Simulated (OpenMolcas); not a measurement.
# Cm⁶⁺ among point charges: CASSCF levels and susceptibility

How does a field of 8 point charges split the states of Cm⁶⁺, and what χT follows?

The numbers are computed with OpenMolcas 26.06 (state-averaged CASSCF, spin-orbit coupling by RASSI with atomic mean-field integrals), except any that are marked as measured or tabulated.

## (1) What is computed

- Species: Cm⁶⁺ (curium, Z = 96, 90 electrons)
- Basis: ANO-RCC-VTZP [9s8p6d4f2g1h], 120 functions
- Scalar Hamiltonian: DKH2, point nucleus
- Inactive shells: 1s 2s 2p 3s 3p 3d 4s 4p 4d 4f 5s 5p 5d 6s 6p
- Active space: 4 electrons in 7 orbitals (5f)
- Some configurations of this space: 5f4
- Orbitals: optimised for the highest spin of each parity, averaged over all roots

Outer shells as boxes (Hund's rule):

5f4
```
5f [↑ ][↑ ][↑ ][↑ ][  ][  ][  ]
```

The ion sits among 8 point charges of -1 e arranged as a hexagonal bipyramid (D6h), 3.18 Å from the ion, with the axial distance 3.434 Å.

Each step is its own input file, run in one work folder so that later steps find the files of earlier ones. Labels, J, g values, rates, χT and fits are worked out afterwards by a script from the matrices that RASSI stores. The input lists half of the charges; inversion (Group=XYZ) makes the rest.

## (2) GATEWAY and SEWARD: basis and integrals

a.inp

```
&GATEWAY
Coord
1

Cm 0.0 0.0 0.0
Basis=ANO-RCC-VTZP
Group=XYZ
NoMove
AngMom=0.0 0.0 0.0
AMFI
XField
4 Angstrom 0
3.180000 0.000000 0.000000 -1.000000
1.590000 2.753961 0.000000 -1.000000
1.590000 -2.753961 0.000000 -1.000000
0.000000 0.000000 3.434400 -1.000000
&SEWARD
```

Started as:

```sh
OMP_NUM_THREADS=1 MOLCAS_MEM=2252 MOLCAS_PROJECT=a pymolcas a.inp > a.log
```

The log of the run:

```text
Basis set label: CM.ANO-RCC...9S8P6D4F2G1H.

      Electronic valence basis set:
      ------------------
      Associated Effective Charge  96.000000 au
      Associated Actual Charge     96.000000 au
      Nuclear Model: Point charge

      Shell  nPrim  nBasis  Cartesian Spherical Contaminant
         s      26       9        X
         p      23       8        X
         d      17       6                 X
         f      13       4                 X
         g       5       2                 X
         h       3       1                 X
                  Relativistic Douglas-Kroll-Hess integrals:
                    - DKH order of Hamiltonian: 2
                    - DKH order of Properties : 0
                  Atomic mean-field integrals
```

## (3) CASSCF: quintets of even parity, 35 roots

a.inp

```
&RASSCF
FileOrb=start.orb
Symmetry=1
Spin=5
nActEl=4 0 0
Inactive=21 22
Ras2=0 7
CIRoot=35 35 1
SDav=35
CIMx=300
Iter=120 100
PrWF=0.3
OrbListing=Nothing
MaxOrb=0
>>> COPY $Project.JobIph JOB001
```

Started as:

```sh
OMP_NUM_THREADS=1 MOLCAS_MEM=2252 MOLCAS_PROJECT=a pymolcas a.inp > a.log
```

start.orb holds the contracted functions of the basis, ordered by shell, or the orbitals of the step before.

The log of the run (excerpt; [...] marks lines left out):

```text
[...]
      Number of active orbitals                  7
[...]
      Spin quantum number                      2.0
[...]
      Active orbitals                            0   7
[...]
      Number of CSFs                            35
      Number of root(s) required                35
[...]
      Convergence after  8 iterations
[...]
      Natural orbitals and occupation numbers for root  1
      sym 2:   0.511154   0.500163   0.500163   0.999620   0.489045   0.499927   0.499927
      Natural orbitals and occupation numbers for root  2
      sym 2:   0.500779   0.500000   0.500000   1.000000   0.500000   0.500000   0.499221
      Natural orbitals and occupation numbers for root  3
      sym 2:   0.522798   0.522624   0.999506   0.000494   1.000000   0.477202   0.477376
::    RASSCF root number  1 Total energy: -31191.83226722
::    RASSCF root number  2 Total energy: -31191.83226674
::    RASSCF root number  3 Total energy: -31191.83215162
[...]
::    RASSCF root number 27 Total energy: -31191.73654346
::    RASSCF root number 28 Total energy: -31191.73654346
::    RASSCF root number 29 Total energy: -31191.73637524
::    RASSCF root number 30 Total energy: -31191.73632469
```

## (4) CASSCF: triplets of even parity, 162 roots

a.inp

```
&RASSCF
FileOrb=start.orb
Symmetry=1
Spin=3
nActEl=4 0 0
Inactive=21 22
Ras2=0 7
CIRoot=162 162 1
SDav=210
CIMx=300
Iter=120 100
PrWF=0.3
OrbListing=Nothing
MaxOrb=0
CIOnly
>>> COPY $Project.JobIph JOB002
```

The log of the run (excerpt; [...] marks lines left out):

```text
[...]
      Number of active orbitals                  7
[...]
      Spin quantum number                      1.0
[...]
      Active orbitals                            0   7
[...]
      Number of CSFs                           210
      Number of root(s) required               162
[...]
      Natural orbitals and occupation numbers for root  1
      sym 2:   0.543072   0.538547   0.599540   0.563858   0.599540   0.577722   0.577722
      Natural orbitals and occupation numbers for root  2
      sym 2:   0.544242   0.576608   0.597357   0.549183   0.599664   0.593405   0.539542
      Natural orbitals and occupation numbers for root  3
      sym 2:   0.544352   0.593335   0.599718   0.597332   0.539448   0.549165   0.576650
::    RASSCF root number  1 Total energy: -31191.75493740
::    RASSCF root number  2 Total energy: -31191.75491550
::    RASSCF root number  3 Total energy: -31191.75491550
[...]
::    RASSCF root number 27 Total energy: -31191.72769952
::    RASSCF root number 28 Total energy: -31191.72769952
::    RASSCF root number 29 Total energy: -31191.72726024
::    RASSCF root number 30 Total energy: -31191.72722178
```

CIOnly: the orbitals of an earlier block are kept, and only the CI is solved.

## (5) Reference wave functions, singlets of even parity, 162 roots

a.inp

```
&RASSCF
FileOrb=start.orb
Symmetry=1
Spin=1
nActEl=4 0 0
Inactive=21 22
Ras2=0 7
CIRoot=162 162 1
SDav=196
CIMx=300
Iter=120 100
PrWF=0.3
OrbListing=Nothing
MaxOrb=0
CIOnly
>>> COPY $Project.JobIph JOB003
```

The log of the run (excerpt; [...] marks lines left out):

```text
[...]
      Number of active orbitals                  7
[...]
      Spin quantum number                      0.0
[...]
      Active orbitals                            0   7
[...]
      Number of CSFs                           196
      Number of root(s) required               162
[...]
      Natural orbitals and occupation numbers for root  1
      sym 2:   0.403923   0.686220   0.418347   0.957313   0.418347   0.686220   0.429630
      Natural orbitals and occupation numbers for root  2
      sym 2:   0.413575   0.660131   0.738834   0.890995   0.454222   0.627401   0.214842
      Natural orbitals and occupation numbers for root  3
      sym 2:   0.488833   0.732559   0.217137   0.891807   0.382945   0.635204   0.651516
::    RASSCF root number  1 Total energy: -31191.70887541
::    RASSCF root number  2 Total energy: -31191.70883663
::    RASSCF root number  3 Total energy: -31191.70883663
[...]
::    RASSCF root number 27 Total energy: -31191.68365604
::    RASSCF root number 28 Total energy: -31191.68365604
::    RASSCF root number 29 Total energy: -31191.68305022
::    RASSCF root number 30 Total energy: -31191.68305022
```

CIOnly: the orbitals of an earlier block are kept, and only the CI is solved.

## (6) State interaction with spin-orbit coupling

a.inp

```
&RASSI
NrOfJobIphs=3 35 104 31
1 2 3 4 5 6 7 8 9 10 11 12 13 14 15 16 17 18 19 20 21 22 23 24 25 26 27
28 29 30 31 32 33 34 35
1 2 3 4 5 6 7 8 9 10 11 12 13 14 15 16 17 18 19 20 21 22 23 24 25 26 27
28 29 30 31 32 33 34 35 36 37 38 39 40 41 42 43 44 45 46 47 48 49 50 51
52 53 54 55 56 57 58 59 60 61 62 63 64 65 66 67 68 69 70 71 72 73 74 75
76 77 78 79 80 81 82 83 84 85 86 87 88 89 90 91 92 93 94 95 96 97 98 99
100 101 102 103 104
1 2 3 4 5 6 7 8 9 10 11 12 13 14 15 16 17 18 19 20 21 22 23 24 25 26 27
28 29 30 31
IphNames
JOB001
JOB002
JOB003
EJob
SpinOrbit
DIPRint=1.0
SOCoupling=1000.0
Subsets=2
Property=9
'ANGMOM' 1 'ANGMOM' 2 'ANGMOM' 3 'MLTPL  1' 1 'MLTPL  1' 2 'MLTPL  1' 3
'AMFI' 1 'AMFI' 2 'AMFI' 3
SOProperty=3
'ANGMOM' 1 'ANGMOM' 2 'ANGMOM' 3
```

The log of the run:

```text
SPIN-FREE ENERGIES:
  (Shifted by EMIN (a.u.) =     -31191.8322672234)

 SF State       Relative EMIN(au)   Rel lowest level(eV)    D:o, cm**(-1)      L_eff

     1             0.0000000000        0.0000000000              0.0000         6.0
     2             0.0000004790        0.0000130342              0.1051         6.0
     3             0.0001156002        0.0031456409             25.3713         6.0
     4             0.0001156002        0.0031456409             25.3713         6.0
     5             0.0003123633        0.0084998390             68.5558         6.0
     6             0.0003123633        0.0084998390             68.5558         6.0
     7             0.0005094744        0.0138635059            111.8167         6.0
     8             0.0005951532        0.0161949441            130.6210         6.0
     9             0.0007751696        0.0210934403            170.1301         6.0
    10             0.0007751696        0.0210934403            170.1301         6.0
    11             0.0009263259        0.0252066131            203.3050         6.0
    12             0.0009263259        0.0252066131            203.3050         6.0
    13             0.0009806541        0.0266849582            215.2287         6.0
    14             0.0606273091        1.6497531249          13306.1563         3.0
    15             0.0606273091        1.6497531249          13306.1563         3.0
    16             0.0606684203        1.6508718187          13315.1792         3.0
    17             0.0607204135        1.6522866235          13326.5904         3.0
    18             0.0607204135        1.6522866235          13326.5904         3.0
    19             0.0609808308        1.6593729406          13383.7454         0.0
    20             0.0615620839        1.6751896426          13511.3157         3.0
    21             0.0616126113        1.6765645635          13522.4052         3.0
    36             0.0773298217        2.1042516461          16971.9341         7.0
    37             0.0773517225        2.1048475971          16976.7408         7.0
    38             0.0773517225        2.1048475971          16976.7408         7.0
    39             0.0774146819        2.1065608104          16990.5588         7.0
    40             0.0774146819        2.1065608104          16990.5588         7.0
    41             0.0775065419        2.1090604495          17010.7197         7.0
    42             0.0775157533        2.1093111035          17012.7414         7.0
    43             0.0776295302        2.1124071309          17037.7125         7.0
    44             0.0776295302        2.1124071309          17037.7125         7.0
    45             0.0777563651        2.1158584849          17065.5496         7.0
    46             0.0777563651        2.1158584849          17065.5496         7.0
    47             0.0778782458        2.1191750263          17092.2993         7.0
    48             0.0778782806        2.1191759733          17092.3069         7.0
    49             0.0779823989        2.1220091764          17115.1582         7.0
    50             0.0779823989        2.1220091764          17115.1582         7.0
    22             0.0952993273        2.5932268038          20915.7847         4.0
    24             0.0954257482        2.5966668920          20943.5309         4.0
    23             0.0954257482        2.5966668920          20943.5309         4.0
    26             0.0955464542        2.5999514686          20970.0228         4.0
Eigenvalues of complex Hamiltonian:
   -----------------------------------
  (Shifted by EMIN (a.u.) =     -31191.8322672234)

 SO State       Relative EMIN(au)   Rel lowest level(eV)    D:o, cm**(-1)     J-value

     1            -0.0858141245        0.0000000000              0.0000         1.6
     2            -0.0858141245        0.0000000000              0.0000         1.6
     3            -0.0855100673        0.0082738166             66.7328         2.9
     4            -0.0854780333        0.0091455062             73.7635         2.9
     5            -0.0850830478        0.0198936097            160.4528         3.5
     6            -0.0850830478        0.0198936089            160.4528         3.5
     7            -0.0847524780        0.0288888724            233.0045         3.9
     8            -0.0847524780        0.0288888716            233.0045         3.9
     9            -0.0846270759        0.0323012377            260.5271         4.0
    10            -0.0527847574        0.8987748664           7249.1082         1.8
    11            -0.0527847574        0.8987748664           7249.1082         1.8
    12            -0.0525699339        0.9046205113           7296.2565         3.3
    13            -0.0525699339        0.9046205113           7296.2565         3.3
    14            -0.0523314109        0.9111110530           7348.6062         4.1
    15            -0.0523179160        0.9114782657           7351.5680         4.1
    16            -0.0521110444        0.9171075299           7396.9711         4.6
    17            -0.0521110444        0.9171075291           7396.9711         4.6
    18            -0.0519687902        0.9209784640           7428.1923         4.9
    19            -0.0519687902        0.9209784632           7428.1923         4.9
    20            -0.0519189385        0.9223349978           7439.1335         5.0
    21            -0.0235495123        1.6943064106          13665.5028         2.0
    22            -0.0235494977        1.6943068086          13665.5060         2.0
    23            -0.0234235494        1.6977340372          13693.1485         3.7
    24            -0.0234235494        1.6977340372          13693.1485         3.7
    25            -0.0232767017        1.7017299655          13725.3778         4.6
    26            -0.0232767017        1.7017299656          13725.3778         4.6
    27            -0.0231458575        1.7052904194          13754.0948         5.3
    28            -0.0231331338        1.7056366486          13756.8873         5.3
    29            -0.0230309094        1.7084183147          13779.3230         5.7
    30            -0.0230309094        1.7084183149          13779.3230         5.7
    31            -0.0229623730        1.7102832859          13794.3650         5.9
    32            -0.0229623730        1.7102832862          13794.3650         5.9
    33            -0.0229389277        1.7109212657          13799.5106         6.0
    34            -0.0064001536        2.1609642343          17429.3520         2.0
    35            -0.0055538421        2.1839935440          17615.0959         1.7
    36            -0.0055538420        2.1839935465          17615.0959         1.7
    37            -0.0015021777        2.2942449488          18504.3334         2.2
    38            -0.0015021777        2.2942449488          18504.3334         2.2
    39            -0.0014769335        2.2949318794          18509.8739         4.0
    40            -0.0014768488        2.2949341837          18509.8925         4.0
    41            -0.0014309220        2.2961839155          18519.9723         5.1
Weights of the five most important spin-orbit-free states for each spin-orbit state.

 SO State  Total energy (au)           Spin-free states, spin, and weights
 -------------------------------------------------------------------------------------------------------
    1        -0.085814       2 2.0  0.2814    1 2.0  0.2813    3 2.0  0.0925    4 2.0  0.0925   51 1.0  0.0680
    2        -0.085814       2 2.0  0.2814    1 2.0  0.2813    4 2.0  0.0925    3 2.0  0.0925   52 1.0  0.0680
    3        -0.085510       3 2.0  0.1906    4 2.0  0.1906    5 2.0  0.1426    6 2.0  0.1426    7 2.0  0.1201
    4        -0.085478       4 2.0  0.1878    3 2.0  0.1878    6 2.0  0.1261    5 2.0  0.1261    8 2.0  0.1197
    5        -0.085083      10 2.0  0.1874    8 2.0  0.1434    7 2.0  0.1422    5 2.0  0.1217    6 2.0  0.1209
    6        -0.085083       9 2.0  0.1874    8 2.0  0.1434    7 2.0  0.1422    6 2.0  0.1217    5 2.0  0.1209
    7        -0.084752      12 2.0  0.2401   13 2.0  0.1349    9 2.0  0.1265   10 2.0  0.1265    7 2.0  0.0733
    8        -0.084752      11 2.0  0.2401   13 2.0  0.1349   10 2.0  0.1265    9 2.0  0.1265    7 2.0  0.0733
    9        -0.084627      13 2.0  0.2538   12 2.0  0.1983   11 2.0  0.1983   10 2.0  0.0803    9 2.0  0.0803
   10        -0.052785       2 2.0  0.2758    1 2.0  0.2757    4 2.0  0.2711   52 1.0  0.0491    6 2.0  0.0362
   11        -0.052785       2 2.0  0.2758    1 2.0  0.2757    3 2.0  0.2711   51 1.0  0.0491    5 2.0  0.0362
   12        -0.052570       5 2.0  0.1994    6 2.0  0.1172    2 2.0  0.1092    1 2.0  0.1091    4 2.0  0.0847
```

These steps took 83 s in all on 1 thread, shared host.

States without spin-orbit coupling:

```tsv
state	degeneracy	E (cm-1)	free-ion L (%)
quintet	2	0	I (100)
quintet	2	25	I (100)
quintet	2	69	I (100)
quintet	1	112	I (100)
quintet	1	131	I (100)
quintet	2	170	I (100)
quintet	2	203	I (100)
quintet	1	215	I (100)
quintet	2	13306	F (100)
quintet	1	13315	F (100)
quintet	2	13327	F (100)
quintet	1	13384	S (100)
quintet	1	13511	F (100)
quintet	1	13522	F (100)
triplet	1	16972	K (100)
triplet	2	16977	K (100)
triplet	2	16991	K (100)
triplet	1	17011	K (100)
triplet	1	17013	K (100)
triplet	2	17038	K (100)
triplet	2	17065	K (100)
triplet	2	17092	K (100)
triplet	2	17115	K (100)
quintet	1	20916	G (100)
```

With spin-orbit coupling:

```json
{"E (cm-1)": "0.0", "Degeneracy": "2", "2S+1": "5", "J": "4.00", "abs mJ (%)": "4 (100)", "g": "0.00 0.00 5.14"}
{"E (cm-1)": "66.7", "Degeneracy": "1", "2S+1": "5", "J": "4.00", "abs mJ (%)": "3 (100)", "g": ""}
{"E (cm-1)": "73.8", "Degeneracy": "1", "2S+1": "5", "J": "4.00", "abs mJ (%)": "3 (100)", "g": ""}
{"E (cm-1)": "160.5", "Degeneracy": "2", "2S+1": "5", "J": "4.00", "abs mJ (%)": "2 (100)", "g": "0.00 0.00 2.54"}
{"E (cm-1)": "233.0", "Degeneracy": "2", "2S+1": "5", "J": "4.00", "abs mJ (%)": "1 (100)", "g": "0.00 0.00 1.27"}
{"E (cm-1)": "260.5", "Degeneracy": "1", "2S+1": "5", "J": "4.00", "abs mJ (%)": "0 (100)", "g": ""}
{"E (cm-1)": "7249", "Degeneracy": "2", "2S+1": "5", "J": "5.00", "abs mJ (%)": "5 (100)", "g": "0.00 0.00 9.12"}
{"E (cm-1)": "7296", "Degeneracy": "2", "2S+1": "5", "J": "5.00", "abs mJ (%)": "4 (100)", "g": "0.00 0.00 7.28"}
{"E (cm-1)": "7349", "Degeneracy": "1", "2S+1": "5", "J": "5.00", "abs mJ (%)": "3 (100)", "g": ""}
{"E (cm-1)": "7352", "Degeneracy": "1", "2S+1": "5", "J": "5.00", "abs mJ (%)": "3 (100)", "g": ""}
{"E (cm-1)": "7397", "Degeneracy": "2", "2S+1": "5", "J": "5.00", "abs mJ (%)": "2 (100)", "g": "0.00 0.00 3.64"}
{"E (cm-1)": "7428", "Degeneracy": "2", "2S+1": "5", "J": "5.00", "abs mJ (%)": "1 (100)", "g": "0.00 0.00 1.82"}
{"E (cm-1)": "7439", "Degeneracy": "1", "2S+1": "5", "J": "5.00", "abs mJ (%)": "0 (100)", "g": ""}
{"E (cm-1)": "13665", "Degeneracy": "1", "2S+1": "5", "J": "6.00", "abs mJ (%)": "6 (100)", "g": ""}
{"E (cm-1)": "13666", "Degeneracy": "1", "2S+1": "5", "J": "6.00", "abs mJ (%)": "6 (100)", "g": ""}
{"E (cm-1)": "13693", "Degeneracy": "2", "2S+1": "5", "J": "6.00", "abs mJ (%)": "5 (100)", "g": "0.00 0.00 10.57"}
{"E (cm-1)": "13725", "Degeneracy": "2", "2S+1": "5", "J": "6.00", "abs mJ (%)": "4 (100)", "g": "0.00 0.00 8.45"}
{"E (cm-1)": "13754", "Degeneracy": "1", "2S+1": "5", "J": "6.00", "abs mJ (%)": "3 (100)", "g": ""}
{"E (cm-1)": "13757", "Degeneracy": "1", "2S+1": "5", "J": "6.00", "abs mJ (%)": "3 (100)", "g": ""}
{"E (cm-1)": "13779", "Degeneracy": "2", "2S+1": "5", "J": "6.00", "abs mJ (%)": "2 (100)", "g": "0.00 0.00 4.22"}
{"E (cm-1)": "13794", "Degeneracy": "2", "2S+1": "5", "J": "6.00", "abs mJ (%)": "1 (100)", "g": "0.00 0.00 2.11"}
{"E (cm-1)": "13800", "Degeneracy": "1", "2S+1": "5", "J": "6.00", "abs mJ (%)": "0 (100)", "g": ""}
{"E (cm-1)": "17429", "Degeneracy": "1", "2S+1": "5", "J": "2.01", "abs mJ (%)": "0 (100)", "g": ""}
{"E (cm-1)": "17615", "Degeneracy": "2", "2S+1": "5", "J": "1.96", "abs mJ (%)": "1 (100)", "g": "0.00 0.00 1.86"}
```

The table of states holds 24 of 106 computed; the rest, higher up, is left out. Principal g values are given for doublets only; a zero marks a field direction without first-order Zeeman splitting.

Powder χT (cm³ K/mol): 0.83 at 2 K, 0.85 at 5 K, 0.87 at 10 K, 0.91 at 20 K, 0.97 at 50 K, 1.01 at 100 K, 1.03 at 150 K, 1.04 at 200 K, 1.04 at 250 K, 1.05 at 300 K.

Stevens parameters of the J = 4 multiplet, 261 cm⁻¹ wide (cm⁻¹): B20 = -5.308e+00, B40 = 2.002e-02, B60 = -2.992e-05, B66 = 1.398e-03.

Orbitals of the lowest block (energies include the constant potential of the surroundings):

```tsv
shell	space	energy (hartree)	mean occupation	⟨r²⟩ (bohr²)
1s	inactive	-4727.5832	2.000	0.000203
2s	inactive	-908.3007	2.000	0.00336
2p	inactive	-751.7254	6.000	0.00305
3s	inactive	-237.2450	2.000	0.0219
3p	inactive	-193.4568	6.000	0.0237
3d	inactive	-154.4150	10.000	0.0201
4s	inactive	-65.0661	2.000	0.101
4p	inactive	-50.4871	6.000	0.117
4d	inactive	-35.5160	10.000	0.128
4f	inactive	-20.3651	14.000	0.124
5s	inactive	-16.6692	2.000	0.425
5p	inactive	-11.9160	6.000	0.531
5d	inactive	-6.6394	10.000	0.720
5f	RAS2		4.000	1.31
6s	inactive	-3.7911	2.000	1.89
6p	inactive	-2.3744	6.000	2.58
```

## (7) Results

| quantity | value |
| --- | --- |
| method | CASSCF |
| spin-free ground state | quintet, 2-fold in its orbital part |
| first state of the same spin within the active space | quintet at 25.3 cm⁻¹ |
| lowest level | 2-fold, g = 0.00, 0.00, 5.14 |
| next level | 66.7 cm⁻¹ |
| χT at 300 K | 1.05 cm³ K/mol |
| effective moment at 300 K | 2.89 μB |

The spin-free ground state (quintet) comes to 100 % from free-ion I terms and keeps the highest spin of the shell. The triplets, singlets rest on orbitals optimised for another spin in at least one step, which raises them against the optimised states. Not all states of the active space went into the spin-orbit step. High states of lower spin are left out of the spin-orbit mixing, so the order of close 5f levels may be wrong. This is an electrostatic model: the charges have no orbitals.
